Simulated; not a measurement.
# Cu3O2: a line through an energy map, part 2 of 2

How does the energy of Cu3O2 (I4/mmm, No. 139; 5 atoms in the cell) vary with lattice constant a (and b), at lattice constant c = 6.603 Å?

DFT LDA, scalar-relativistic, plane waves, PAW. Earlier steps stand in the parts before.

**7. Point (3.910 Å, 6.603 Å)**

input.yaml

```yaml
crystal:
  lattice:
    - [-1.9550019901, 1.9550019901, 3.3014]
    - [1.9550019901, -1.9550019901, 3.3014]
    - [1.9550019901, 1.9550019901, -3.3014]
  atoms:
    - { symbol: Cu, position: [0.25, 0.75, 0.5] }
    - { symbol: Cu, position: [0.75, 0.25, 0.5] }
    - { symbol: Cu, position: [0.0, 0.0, 0.0] }
    - { symbol: O, position: [0.0, 0.5, 0.5] }
    - { symbol: O, position: [0.5, 0.0, 0.5] }
basis:
  ecutwfc: 520.0
kpoints:
  mp_grid: { grid: [14, 14, 14] }
hamiltonian:
  xc: lda
  pseudopotentials: { kind: paw, paw: { folder: soft_1 } }
scf:
  occupations: { method: gaussian, width: 0.15 }
output:
  forces: true
  stress: true
  eigenvalues: true
```

Command:

```
dft run input.yaml --threads 4 --pin off --max-ram 8192MiB --backend cpu --events-out ev --progress --plain --runs-dir out
```

What it wrote, shortened:

```text
Warning: <dir> the record states the generating functional pbe (its physics header spells it `PBE`), which answers neither for hamiltonian.xc's functional nor for the lda family's — results may be inconsistent (PPs are generated against a specific XC)
[...]
Warning: RAYON_NUM_THREADS=4 ignored (pool sized by the plan → 4); use --threads N
[...]
Pseudopotentials: kind: paw
Pseudopotential: Cu, paw, valence charge 19, recommended cutoff 420 eV (normal), <dir>
Pseudopotential: O, paw, valence charge 6, recommended cutoff 420 eV (normal), <dir>
Functional definition: SPW92
[...]
Crystal: 5 atoms, lattice volume = 50.472 Å³
Basis set: ecut = 520 eV, 1333 PW (Γ)
Bands: 42, of which v1, the nominal top of the filled ones, is band 35 counted from 1 (34 counted from 0)
Symmetry: 16 space group operations
Space group: I4/mmm (ITA 139), of the structure as read, at distance tolerance 3.7e-5 Å
k-points: 244 of 2744
[...]
SCF iter   1: F=—  HF=-20773.545597 eV  |F-HF|=—  |Δ(HF+E_count)|=         —  Δρ=1.00e-1  dr2=2.07e0  ethr=3.10e-3  ⟨swp⟩=5.4  Hψ=33635  notcnv=0  defer=13
[...]
SCF iter  10: F=-20773.391376 eV  HF=-20773.391376 eV  |F-HF|=2.69e-8  |Δ(HF+E_count)|=   5.69e-7  Δρ=9.70e-6  dr2=2.91e-8  ethr=1.45e-10  ⟨swp⟩=9.0  Hψ=47275  notcnv=0
[...]
SCF converged after 10 iterations
Free energy (F): -20773.391376 eV
[...]
E sigma→0 (E₀):  -20773.379277 eV
Entropy (-TS):   -0.024198 eV (-4.840 meV/atom)
Fermi energy:    13.294790 eV
[...]
--- Forces (eV/Å), atoms counted from 1 ---
  atom   1  Cu    -0.00000000    -0.00000000    -0.00000000
  atom   2  Cu     0.00000000    -0.00000000     0.00000000
  atom   3  Cu    -0.00000000     0.00000000     0.00000000
  atom   4  O     -0.00000000    -0.00000000     0.00000000
  atom   5  O      0.00000000     0.00000000     0.00000000
[...]
--- Stress (GPa, compression-positive) ---
        9.874634       0.000000       0.000000
        0.000000       9.874634      -0.000000
        0.000000      -0.000000      77.863740
  P = ⅓ Tr σ = 32.5377 GPa (325.377 kbar)
--- Band table (eV; the first three rows and the last of 244) ---
[...]
```

It took 24 s on 4 threads of Arm Neoverse N1, shared host; peak memory 0.73 GiB.

That is 184 meV/atom from the zero.

**8. The run at (3.949 Å, 6.603 Å)**

Changes to input.yaml since step 7:

```diff
@@ -2,5 +2,5 @@
   lattice:
-    - [-1.9550019901, 1.9550019901, 3.3014]
-    - [1.9550019901, -1.9550019901, 3.3014]
-    - [1.9550019901, 1.9550019901, -3.3014]
+    - [-1.97455, 1.97455, 3.3014]
+    - [1.97455, -1.97455, 3.3014]
+    - [1.97455, 1.97455, -3.3014]
   atoms:
```

Command:

```
dft run input.yaml --threads 4 --pin off --max-ram 8192MiB --backend cpu --events-out ev --progress --plain --runs-dir out
```

What it wrote, shortened:

```text
[...]
SCF converged after 11 iterations
Free energy (F): -20773.443647 eV
[...]
E sigma→0 (E₀):  -20773.430907 eV
Entropy (-TS):   -0.025479 eV (-5.096 meV/atom)
Fermi energy:    12.894359 eV
[...]
--- Forces (eV/Å), atoms counted from 1 ---
  atom   1  Cu    -0.00000000     0.00000000     0.00000000
  atom   2  Cu    -0.00000000     0.00000000     0.00000000
  atom   3  Cu     0.00000000     0.00000000     0.00000000
  atom   4  O     -0.00000000    -0.00000000     0.00000000
  atom   5  O      0.00000000     0.00000000     0.00000000
[...]
--- Stress (GPa, compression-positive) ---
        6.710790       0.000000       0.000000
        0.000000       6.710790       0.000000
        0.000000       0.000000      73.844334
  P = ⅓ Tr σ = 29.0886 GPa (290.886 kbar)
--- Band table (eV; the first three rows and the last of 244) ---
[...]
```

Wall time 24 s (4 threads of Arm Neoverse N1, shared host); peak memory 0.73 GiB.

That is 174 meV/atom from the zero.

**9. Changing settings: mp_grid.grid [5, 5, 5], xc pbesol, preconditioner kerker_dos, ecutwfc left out**

Changes to input.yaml since step 8:

```diff
@@ -11,8 +11,6 @@
     - { symbol: O, position: [0.5, 0.0, 0.5] }
-basis:
-  ecutwfc: 520.0
 kpoints:
-  mp_grid: { grid: [14, 14, 14] }
+  mp_grid: { grid: [5, 5, 5] }
 hamiltonian:
-  xc: lda
+  xc: pbesol
   pseudopotentials: { kind: paw, paw: { folder: soft_1 } }
@@ -20,5 +18,6 @@
   occupations: { method: gaussian, width: 0.15 }
+  mixing: { preconditioner: kerker_dos }
 output:
   forces: true
+  eigenvalues: true
   stress: true
-  eigenvalues: true
```

Command:

```
dft run input.yaml --threads 4 --pin off --max-ram 8192MiB --backend cpu --events-out ev --progress --plain --runs-dir out
```

What it wrote, shortened:

```text
Warning: <dir> the record states the generating functional pbe (its physics header spells it `PBE`), which answers neither for hamiltonian.xc's functional nor for the pbesol family's — results may be inconsistent (PPs are generated against a specific XC)
[...]
Warning: RAYON_NUM_THREADS=4 ignored (pool sized by the plan → 4); use --threads N
[...]
[... 3 set-up lines as earlier in the session ...]
Functional definition: PBEsol
[...]
Crystal: 5 atoms, lattice volume = 51.487 Å³
Basis set: ecut = 420 eV, 1007 PW (Γ), exchange–correlation on 60×60×60 points (8 copies of the dense FFT grid, shifted against one another)
Bands: 42, of which v1, the nominal top of the filled ones, is band 35 counted from 1 (34 counted from 0)
[... 2 set-up lines as earlier in the session ...]
k-points: 18 of 125
[...]
SCF iter   1: F=—  HF=-20883.264977 eV  |F-HF|=—  |Δ(HF+E_count)|=         —  Δρ=9.73e-2  dr2=2.02e0  ethr=3.10e-3  ⟨swp⟩=5.2  Hψ=2424  notcnv=0  defer=2
[...]
SCF iter  15: F=-20883.345040 eV  HF=-20883.345040 eV  |F-HF|=1.23e-8  |Δ(HF+E_count)|=   1.44e-7  Δρ=7.61e-6  dr2=3.26e-8  ethr=1.45e-10  ⟨swp⟩=7.2  Hψ=3272  notcnv=0
[...]
SCF converged after 15 iterations
Free energy (F): -20883.345040 eV
[...]
E sigma→0 (E₀):  -20883.328169 eV
Entropy (-TS):   -0.033742 eV (-6.748 meV/atom)
Fermi energy:    13.233779 eV
[...]
--- Forces (eV/Å), atoms counted from 1 ---
  atom   1  Cu     0.00000000    -0.00000000     0.00000000
  atom   2  Cu    -0.00000000     0.00000000     0.00000000
  atom   3  Cu     0.00000000     0.00000000     0.00000000
  atom   4  O     -0.00000000     0.00000000    -0.00000000
  atom   5  O      0.00000000     0.00000000    -0.00000000
[...]
--- Stress (GPa, compression-positive) ---
       12.265987       0.000000      -0.000000
        0.000000      12.265987      -0.000000
        0.000000       0.000000      86.721317
  P = ⅓ Tr σ = 37.0844 GPa (370.844 kbar)
--- Band table (eV; the first three rows and the last of 18) ---
[...]
```

Run time: 2 s. Hardware: 4 threads of Arm Neoverse N1, shared host; peak memory 0.34 GiB.

```tsv
run	ending	energy change	pressure (GPa)	gap (eV)	force (eV/Å)	cycles	time
step 8	converged	-	29.1	0.00	0.00	11	24 s
variant	converged	not comparable	37.1	0.00	0.00	15	2 s
```

After a change of functional the difference of the totals has no physical meaning; the pressure goes from 29.1 to 37.1 GPa. The k-point mesh and cutoff changed too. Cost: 15 SCF cycles against 11, 2 s against 24 s.

**10. Grid point (3.988 Å, 6.603 Å)**

Changes to input.yaml since step 8:

```diff
@@ -2,5 +2,5 @@
   lattice:
-    - [-1.97455, 1.97455, 3.3014]
-    - [1.97455, -1.97455, 3.3014]
-    - [1.97455, 1.97455, -3.3014]
+    - [-1.9941, 1.9941, 3.3014]
+    - [1.9941, -1.9941, 3.3014]
+    - [1.9941, 1.9941, -3.3014]
   atoms:
```

Command:

```
dft run input.yaml --threads 4 --pin off --max-ram 8192MiB --backend cpu --events-out ev --progress --plain --runs-dir out
```

What it wrote, shortened:

```text
[...]
SCF converged after 11 iterations
Free energy (F): -20773.477468 eV
[...]
E sigma→0 (E₀):  -20773.464035 eV
Entropy (-TS):   -0.026865 eV (-5.373 meV/atom)
Fermi energy:    12.507504 eV
[...]
--- Forces (eV/Å), atoms counted from 1 ---
  atom   1  Cu     0.00000000    -0.00000000     0.00000000
  atom   2  Cu     0.00000000    -0.00000000     0.00000000
  atom   3  Cu    -0.00000000     0.00000000     0.00000000
  atom   4  O      0.00000000     0.00000000     0.00000000
  atom   5  O      0.00000000     0.00000000     0.00000000
[...]
--- Stress (GPa, compression-positive) ---
        3.933100      -0.000000       0.000000
       -0.000000       3.933100       0.000000
       -0.000000      -0.000000      70.052620
  P = ⅓ Tr σ = 25.9729 GPa (259.729 kbar)
--- Band table (eV; the first three rows and the last of 244) ---
[...]
```

Run time: 25 s. Hardware: 4 threads of Arm Neoverse N1, shared host; peak memory 0.74 GiB.

Energy on the map's scale: 167 meV/atom.

**11. The run at (4.027 Å, 6.603 Å)**

Changes to input.yaml since step 10:

```diff
@@ -2,5 +2,5 @@
   lattice:
-    - [-1.9941, 1.9941, 3.3014]
-    - [1.9941, -1.9941, 3.3014]
-    - [1.9941, 1.9941, -3.3014]
+    - [-2.01365, 2.01365, 3.3014]
+    - [2.01365, -2.01365, 3.3014]
+    - [2.01365, 2.01365, -3.3014]
   atoms:
```

Command:

```
dft run input.yaml --threads 4 --pin off --max-ram 8192MiB --backend cpu --events-out ev --progress --plain --runs-dir out
```

What it wrote, shortened:

```text
[...]
SCF converged after 10 iterations
Free energy (F): -20773.494820 eV
[...]
E sigma→0 (E₀):  -20773.480645 eV
Entropy (-TS):   -0.028349 eV (-5.670 meV/atom)
Fermi energy:    12.133480 eV
[...]
--- Forces (eV/Å), atoms counted from 1 ---
  atom   1  Cu     0.00000000     0.00000000     0.00000000
  atom   2  Cu    -0.00000000     0.00000000     0.00000000
  atom   3  Cu    -0.00000000     0.00000000     0.00000000
  atom   4  O      0.00000000     0.00000000     0.00000000
  atom   5  O      0.00000000     0.00000000    -0.00000000
[...]
--- Stress (GPa, compression-positive) ---
        1.499541       0.000000       0.000000
        0.000000       1.499541      -0.000000
        0.000000       0.000000      66.471467
  P = ⅓ Tr σ = 23.1568 GPa (231.568 kbar)
--- Band table (eV; the first three rows and the last of 244) ---
[...]
```

It took 25 s on 4 threads of Arm Neoverse N1, shared host; peak memory 0.75 GiB.

That is 163 meV/atom from the zero.

**12. Results**

This closing draws on all 2 parts.

```
lattice constant a (and b) (Å)  step  energy (meV/atom)  slope (meV/atom per Å)  pressure (GPa)
                         3.793     3                242                    −693            45.3
                         3.832     4                218                    −554            40.6
                         3.871     5                199                    −430            36.4
                         3.910     7                184                    −318            32.5
                         3.949     8                174                    −218            29.1
                         3.988    10                167                    −129            26.0
                         4.027    11                163                     −50            23.2
```

Energies count from the relaxed crystal. Slopes come from the forces (and the stress, where the cell changes), not from differences of energies.

```tsv
run	outcome
step 6, run with mp_grid.shift [0.5, 0.5, 0.5], preconditioner kerker_dos, ecutwfc left out (against step 5)	+3.4 meV/atom
step 9, run with mp_grid.grid [5, 5, 5], xc pbesol, preconditioner kerker_dos, ecutwfc left out (against step 8)	converged; the pressure goes from 29.1 to 37.1 GPa
```

In words: The energy is lowest at the end of the line, 4.027 Å, so the minimum along this coordinate may lie outside the range. The highest point computed, at 3.793 Å, lies 79 meV/atom above the lowest. This is one cut through a surface in two coordinates; the map's lowest point lies off it. The final runs have no spin polarisation, so no magnetic state was tried and one may lie lower.
